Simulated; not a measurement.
# AlReSi: single points about a listed cell

Aim: see how energy, forces, stress and gap of AlReSi answer to random distortions, further strains and shifts, swapped elements. Nothing is relaxed unless a step says so.

Method: DFT PBEsol, scalar-relativistic, plane waves, PAW.

### 1 Starting point

It takes space group I4mm (No. 107, tetragonal). The conventional cell has a = 3.175 Å, b = 3.175 Å, c = 8.019 Å, α = 90.00°, β = 90.00°, γ = 90.00°. Around Al (site symmetry 4mm) lie 5 Si at 2.61 to 2.64 Å and 5 Re at 2.61 to 2.64 Å. Si (site symmetry 4mm) has 5 Re at 2.55 to 2.79 Å and 5 Al at 2.61 to 2.64 Å as nearest neighbours. Re (site symmetry 4mm) is surrounded by 5 Si at 2.55 to 2.79 Å and 5 Al at 2.61 to 2.64 Å.

Coordinates:

```xyz
3
Lattice="-1.5874 1.5874 4.0096 1.5874 -1.5874 4.0096 1.5874 1.5874 -4.0096" Properties=species:S:1:pos:R:3 pbc="T T T"
Al    0.0000    0.0000    5.3458
Si    0.0000    0.0000    2.7324
Re    0.0000    0.0000    7.9602
```

The structure comes from the Materials Project (structure only).

### 2 A random distortion, cell strained

Against the listed cell: strain xx, yy, zz, yz, xz, xy = +3.8, +4.7, +4.0, +0.1, -0.4, +0.3 %; atoms moved by 0.15 Å root mean square, at most 0.19 Å.

input.yaml reads:

```yaml
crystal:
  lattice:
    - [-1.6596320391, 1.6600076595, 4.1791716112]
    - [1.6265127016, -1.6542338283, 4.1637739589]
    - [1.667854703, 1.6624564921, -4.1768857742]
  atoms:
    - { symbol: Al, position: [0.6591810782, 0.6715567635, 0.0010110957] }
    - { symbol: Si, position: [0.3445075066, 0.2779641806, -0.0404879254] }
    - { symbol: Re, position: [0.9963126721, 1.0504803128, 0.0394768297] }
basis:
  ecutwfc: 420
kpoints:
  mp_grid: { grid: [12, 12, 16] }
hamiltonian:
  xc: pbesol
scf:
  occupations: { method: gaussian, width: 0.1 }
output:
  forces: true
  stress: true
  eigenvalues: true
  populations: true
```

The program printed, cut to the lines that bear on the results:

```text
Warning: RAYON_NUM_THREADS=1 ignored (pool sized by the plan → 1); use --threads N
[...]
Pseudopotentials: kind: paw
Pseudopotential: Al, paw, valence charge 3, recommended cutoff 420 eV (normal), Al.paw
Pseudopotential: Si, paw, valence charge 4, recommended cutoff 420 eV (normal), Si.paw
Pseudopotential: Re, paw, valence charge 15, recommended cutoff 420 eV (normal), Re.paw
Functional definition: PBEsol
[...]
Crystal: 3 atoms, lattice volume = 45.657 Å³
Basis set: ecut = 420 eV, 895 PW (Γ), FFT grids on a1+a3, a2+a3, −a2, exchange–correlation on 48×48×64 points (8 copies of the dense FFT grid, shifted against one another)
Bands: 15, of which v1, the nominal top of the filled ones, is band 11 counted from 1 (10 counted from 0)
Symmetry: 1 space group operations
Space group: P1 (ITA 1), of the structure as read, at distance tolerance 3.6e-5 Å
k-points: 1156 of 2304 (time reversal used)
[...]
SCF iter   1: F=—  HF=-11884.075480 eV  |F-HF|=—  |Δ(HF+E_count)|=         —  Δρ=5.71e-3  dr2=2.32e-2  ethr=1.77e-3  ⟨swp⟩=5.1  Hψ=93060  notcnv=0
[...]
SCF iter   6: F=-11884.071595 eV  HF=-11884.071595 eV  |F-HF|=1.83e-9  |Δ(HF+E_count)|=   2.23e-8  Δρ=2.76e-6  dr2=3.92e-9  ethr=4.53e-10  ⟨swp⟩=2.1  Hψ=60690  notcnv=0
[...]
SCF converged after 6 iterations
Free energy (F): -11884.071595 eV
[...]
E sigma→0 (E₀):  -11884.071378 eV
Entropy (-TS):   -0.000434 eV (-0.145 meV/atom)
Fermi energy:    13.773431 eV
[...]
--- Forces (eV/Å), atoms counted from 1 ---
  atom   1  Al    -0.05360501     0.18484463    -0.18661528
  atom   2  Si     1.13430226    -0.43668890     1.10677376
  atom   3  Re    -1.08068686     0.25184422    -0.92015733
[...]
--- Stress (GPa, compression-positive) ---
      -15.404350      -2.062478       6.013061
       -2.062478     -16.071956      -0.845337
        6.013061      -0.845337     -24.316455
  P = ⅓ Tr σ = -18.5976 GPa (-185.976 kbar)
--- Band table (eV; the first three rows and the last of 1156) ---
  k-point 0: bands = ["-66.0347", "-27.9635", "-27.9249", "-27.8099", "1.6349", "8.1764", "10.5405", "10.9357", "11.4321", "11.9516", "13.7216", "16.3320", "16.6678", "17.4638", "17.8942"]
[...]
--- Löwdin populations: 3 sites ---
  site symbol       q [e]
     0     Al      3.0651
     1     Si      3.9256
     2     Re     14.8083
  spilling = 0.009138 (of n_electrons = 22.000000)
```

It took 72 s on 1 thread of an x86-64 CPU, shared host; peak memory 1.1 GiB.

Site by site:

```csv
atom,Löwdin electrons
Al1,3.07
Si2,3.93
Re3,14.81
```

The Löwdin counts miss 0.20 of the 22 electrons, which the atomic orbitals do not span, so they are no charges.

### 3 A change within the space group

The change: strain xx, yy, zz, yz, xz, xy = +5.4, +5.4, +3.9, +0.0, +0.0, +0.0 %; atoms moved by 0.25 Å root mean square, at most 0.34 Å.

input.yaml reads:

```yaml
crystal:
  lattice:
    - [-1.6726453872, 1.6726453872, 4.1648168407]
    - [1.6726453872, -1.6726453872, 4.1648168407]
    - [1.6726453872, 1.6726453872, -4.1648168407]
  atoms:
    - { symbol: Al, position: [0.6570329968, 0.6570329968, 0.0] }
    - { symbol: Si, position: [0.3827922513, 0.3827922513, 0.0] }
    - { symbol: Re, position: [0.9601747619, 0.9601747619, 0.0] }
basis:
  ecutwfc: 420
kpoints:
  mp_grid: { grid: [18, 18, 18] }
hamiltonian:
  xc: pbesol
scf:
  occupations: { method: gaussian, width: 0.1 }
output:
  forces: true
  stress: true
  eigenvalues: true
```

The program printed, cut to the lines that bear on the results:

```text
Warning: RAYON_NUM_THREADS=1 ignored (pool sized by the plan → 1); use --threads N
[...]
[... 5 set-up lines as earlier in the session ...]
[...]
Crystal: 3 atoms, lattice volume = 46.608 Å³
Basis set: ecut = 420 eV, 905 PW (Γ), FFT grids on a1+a3, a2+a3, a3, exchange–correlation on 48×48×72 points (8 copies of the dense FFT grid, shifted against one another)
Bands: 15, of which v1, the nominal top of the filled ones, is band 11 counted from 1 (10 counted from 0)
Symmetry: 8 space group operations
Space group: I4mm (ITA 107), of the structure as read, at distance tolerance 3.6e-5 Å
k-points: 480 of 5832 (time reversal used)
[...]
SCF converged after 7 iterations
Free energy (F): -11882.985841 eV
[...]
E sigma→0 (E₀):  -11882.983809 eV
Entropy (-TS):   -0.004066 eV (-1.355 meV/atom)
Fermi energy:    13.278509 eV
[...]
--- Forces (eV/Å), atoms counted from 1 ---
  atom   1  Al     0.00000000    -0.00000000     2.50592767
  atom   2  Si    -0.00000000    -0.00000000    -5.37550908
  atom   3  Re    -0.00000000    -0.00000000     2.86959075
[...]
--- Stress (GPa, compression-positive) ---
      -15.294438       0.000000       0.000000
        0.000000     -15.294438      -0.000000
        0.000000      -0.000000      18.275157
  P = ⅓ Tr σ = -4.1046 GPa (-41.046 kbar)
--- Band table (eV; the first three rows and the last of 480) ---
  k-point 0: bands = ["-66.4851", "-28.5881", "-28.5881", "-28.0575", "1.0747", "7.7372", "9.2645", "10.5011", "11.5888", "11.5888", "12.0006", "15.0295", "15.0295", "16.7239", "18.5814"]
[...]
```

It took 36 s on 1 thread of an x86-64 CPU, shared host; peak memory 0.7 GiB.

### 4 A change within the space group

What differs from the listed cell: strain xx, yy, zz, yz, xz, xy = -0.4, -0.4, +5.6, +0.0, +0.0, +0.0 %; atoms moved by 0.06 Å root mean square, at most 0.08 Å.

input.yaml reads:

```yaml
crystal:
  lattice:
    - [-1.5813388961, 1.5813388961, 4.2349047366]
    - [1.5813388961, -1.5813388961, 4.2349047366]
    - [1.5813388961, 1.5813388961, -4.2349047366]
  atoms:
    - { symbol: Al, position: [0.6751808302, 0.6751808302, 0.0] }
    - { symbol: Si, position: [0.3310543574, 0.3310543574, 0.0] }
    - { symbol: Re, position: [0.9937648224, 0.9937648224, 0.0] }
basis:
  ecutwfc: 420
kpoints:
  mp_grid: { grid: [18, 18, 18] }
hamiltonian:
  xc: pbesol
scf:
  occupations: { method: gaussian, width: 0.1 }
output:
  forces: true
  stress: true
  eigenvalues: true
```

The program printed, cut to the lines that bear on the results:

```text
Warning: RAYON_NUM_THREADS=1 ignored (pool sized by the plan → 1); use --threads N
[...]
[... 5 set-up lines as earlier in the session ...]
[...]
Crystal: 3 atoms, lattice volume = 42.360 Å³
Basis set: ecut = 420 eV, 795 PW (Γ), FFT grids on a1+a3, a2+a3, a3, exchange–correlation on 48×48×72 points (8 copies of the dense FFT grid, shifted against one another)
Bands: 15, of which v1, the nominal top of the filled ones, is band 11 counted from 1 (10 counted from 0)
[... 1 set-up line as earlier in the session ...]
Space group: I4mm (ITA 107), of the structure as read, at distance tolerance 3.5e-5 Å
k-points: 480 of 5832 (time reversal used)
[...]
SCF iter   6: F=-11884.484853 eV  HF=-11884.484853 eV  |F-HF|=8.82e-10  |Δ(HF+E_count)|=   4.29e-8  Δρ=2.91e-6  dr2=2.34e-9  ethr=4.55e-10  ⟨swp⟩=4.9  Hψ=29639  notcnv=0
[...]
SCF converged after 6 iterations
Free energy (F): -11884.484853 eV
[...]
E sigma→0 (E₀):  -11884.483659 eV
Entropy (-TS):   -0.002387 eV (-0.796 meV/atom)
Fermi energy:    15.307926 eV
[...]
--- Forces (eV/Å), atoms counted from 1 ---
  atom   1  Al     0.00000000    -0.00000000    -1.32418732
  atom   2  Si    -0.00000000     0.00000000     1.97712696
  atom   3  Re    -0.00000000     0.00000000    -0.65294003
[...]
--- Stress (GPa, compression-positive) ---
       -4.088399       0.000000      -0.000000
        0.000000      -4.088399      -0.000000
        0.000000      -0.000000     -26.165401
  P = ⅓ Tr σ = -11.4474 GPa (-114.474 kbar)
--- Band table (eV; the first three rows and the last of 480) ---
  k-point 0: bands = ["-64.6498", "-26.5766", "-26.4858", "-26.4858", "2.3167", "8.9684", "11.6653", "11.6879", "13.0069", "13.0069", "15.5086", "17.6686", "18.5725", "19.3294", "19.3294"]
[...]
```

Run time: 23 s. Hardware: 1 thread of an x86-64 CPU, shared host; peak memory 0.67 GiB.

### 5 Substitution of an element, cell strained: Al → In, first probe

What differs from the listed cell: In takes all sites of Al, and lengths are scaled by 1.033 as a first guess of the size; strain xx, yy, zz, yz, xz, xy = +2.3, +2.3, -6.7, +0.0, +0.0, +0.0 %; atoms moved by 0.10 Å root mean square, at most 0.14 Å.

input.yaml reads:

```yaml
crystal:
  lattice:
    - [-1.6776970821, 1.6776970821, 3.864984837]
    - [1.6776970821, -1.6776970821, 3.864984837]
    - [1.6776970821, 1.6776970821, -3.864984837]
  atoms:
    - { symbol: In, position: [0.6840308676, 0.6840308676, 0.0] }
    - { symbol: Si, position: [0.3345114505, 0.3345114505, 0.0] }
    - { symbol: Re, position: [0.9814576919, 0.9814576919, 0.0] }
basis:
  ecutwfc: 420
kpoints:
  mp_grid: { grid: [8, 8, 8] }
hamiltonian:
  xc: pbesol
scf:
  occupations: { method: gaussian, width: 0.1 }
output:
  forces: true
  stress: true
  eigenvalues: true
```

The program printed, cut to the lines that bear on the results:

```text
Warning: RAYON_NUM_THREADS=1 ignored (pool sized by the plan → 1); use --threads N
[...]
[... 1 set-up line as earlier in the session ...]
Pseudopotential: In, paw, valence charge 13, recommended cutoff 420 eV (normal), In.paw
[... 3 set-up lines as earlier in the session ...]
[...]
Crystal: 3 atoms, lattice volume = 43.515 Å³
Basis set: ecut = 420 eV, 849 PW (Γ), exchange–correlation on 64×64×64 points (8 copies of the dense FFT grid, shifted against one another)
Bands: 20, of which v1, the nominal top of the filled ones, is band 16 counted from 1 (15 counted from 0)
[... 2 set-up lines as earlier in the session ...]
k-points: 59 of 512 (time reversal used)
[...]
SCF iter   6: F=-16882.355597 eV  HF=-16882.355597 eV  |F-HF|=2.91e-8  |Δ(HF+E_count)|=   3.39e-8  Δρ=7.64e-6  dr2=3.64e-8  ethr=3.13e-10  ⟨swp⟩=6.1  Hψ=5288  notcnv=0
[...]
SCF converged after 6 iterations
Free energy (F): -16882.355597 eV
[...]
E sigma→0 (E₀):  -16882.355589 eV
Entropy (-TS):   -0.000017 eV (-0.006 meV/atom)
Fermi energy:    18.299799 eV
[...]
--- Forces (eV/Å), atoms counted from 1 ---
  atom   1  In     0.00000000    -0.00000000    -7.43352832
  atom   2  Si    -0.00000000     0.00000000     1.22287312
  atom   3  Re    -0.00000000     0.00000000     6.21068899
[...]
--- Stress (GPa, compression-positive) ---
        4.143660      -0.000000      -0.000000
       -0.000000       4.143660      -0.000000
        0.000000      -0.000000      75.365289
  P = ⅓ Tr σ = 27.8842 GPa (278.842 kbar)
--- Band table (eV; the first three rows and the last of 59) ---
  k-point 0: bands = ["-61.2780", "-23.2734", "-23.2361", "-23.2361", "3.4598", "3.5853", "3.7564", "3.7564", "3.8775", "5.1692", "12.7177", "15.0468", "15.5340", "15.5340", "16.6398", "18.1098", "22.1344", "22.1993", "22.1993", "23.5429"]
[...]
```

It took 5.2 s on 1 thread of an x86-64 CPU, shared host; peak memory 0.41 GiB.

### 6 Substitution of an element, cell strained: Al → In

Changes to input.yaml since step 5:

```diff
@@ -12,3 +12,3 @@
 kpoints:
-  mp_grid: { grid: [8, 8, 8] }
+  mp_grid: { grid: [14, 14, 14] }
 hamiltonian:
@@ -16,3 +16,3 @@
 scf:
-  occupations: { method: gaussian, width: 0.1 }
+  occupations: { method: gaussian, width: 0.02 }
 output:
@@ -21 +21,2 @@
   eigenvalues: true
+  populations: true
```

The program printed, cut to the lines that bear on the results:

```text
Warning: RAYON_NUM_THREADS=1 ignored (pool sized by the plan → 1); use --threads N
[...]
[... 5 set-up lines as earlier in the session ...]
[...]
Crystal: 3 atoms, lattice volume = 43.515 Å³
Basis set: ecut = 420 eV, 849 PW (Γ), exchange–correlation on 64×64×64 points (8 copies of the dense FFT grid, shifted against one another)
Bands: 20, of which v1, the nominal top of the filled ones, is band 16 counted from 1 (15 counted from 0)
[... 2 set-up lines as earlier in the session ...]
k-points: 244 of 2744 (time reversal used)
[...]
SCF converged after 6 iterations
Free energy (F): -16882.356239 eV
[...]
E sigma→0 (E₀):  -16882.356239 eV
Fermi energy:    18.272440 eV
[...]
--- Forces (eV/Å), atoms counted from 1 ---
  atom   1  In     0.00000000    -0.00000000    -7.43361153
  atom   2  Si    -0.00000000    -0.00000000     1.22004988
  atom   3  Re    -0.00000000     0.00000000     6.21359249
[...]
--- Stress (GPa, compression-positive) ---
        4.139522      -0.000000      -0.000000
       -0.000000       4.139522       0.000000
       -0.000000      -0.000000      75.363597
  P = ⅓ Tr σ = 27.8809 GPa (278.809 kbar)
--- Band table (eV; the first three rows and the last of 244) ---
  k-point 0: bands = ["-61.2783", "-23.2733", "-23.2366", "-23.2366", "3.4599", "3.5855", "3.7566", "3.7566", "3.8777", "5.1692", "12.7177", "15.0465", "15.5340", "15.5340", "16.6398", "18.1091", "22.1346", "22.1990", "22.1990", "23.5430"]
[...]
--- Löwdin populations: 3 sites ---
  site symbol       q [e]
     0     In     13.0855
     1     Si      3.8778
     2     Re     14.8478
  spilling = 0.005901 (of n_electrons = 32.000000)
```

Wall time 23 s (1 thread of an x86-64 CPU, shared host); peak memory 0.57 GiB.

Per atom:

```csv
atom,Löwdin electrons
In1,13.09
Si2,3.88
Re3,14.85
```

The Löwdin counts miss 0.19 of the 32 electrons, which the atomic orbitals do not span, so they are no charges.

### 7 All points side by side

| step | case | energy (meV/atom) | pressure (GPa) | largest force (eV/Å) | gap on the mesh (eV) |
| --- | --- | --- | --- | --- | --- |
| 2 | a random distortion, cell strained | +0.0 | -18.6 | 1.64 | 0.00 |
| 3 | a change within the space group | +362.5* | -4.1 | 5.38 | 0.00 |
| 4 | a change within the space group | -137.4* | -11.4 | 1.98 | 0.00 |
| 6 | substitution of an element, cell strained: Al → In | n/a | 27.9 | 7.43 | 0.29 |

Energies are counted from step 2, with the smearing taken to zero; a star marks another k mesh, which can shift energies by itself, so starred rows don't rank against the others. Other atoms or functionals have another zero of energy (n/a). A gap of 0.00 means none on the mesh at this level.

What this shows: Among the distorted cells of the listed formula and level the largest force, 5.38 eV/Å, acts on Si2 in step 3. The distorted cells of the listed formula and level show no gap on the mesh. These runs have no spin-orbit coupling; with Re it would split and shift bands.

These are semilocal Kohn-Sham gaps, which aren't the measured quantity. Such gaps usually fall short of the measured ones. Counted by bands, a gap of 0.03 eV stays open on the mesh in one run that reads as metallic: the smearing reaches across it.
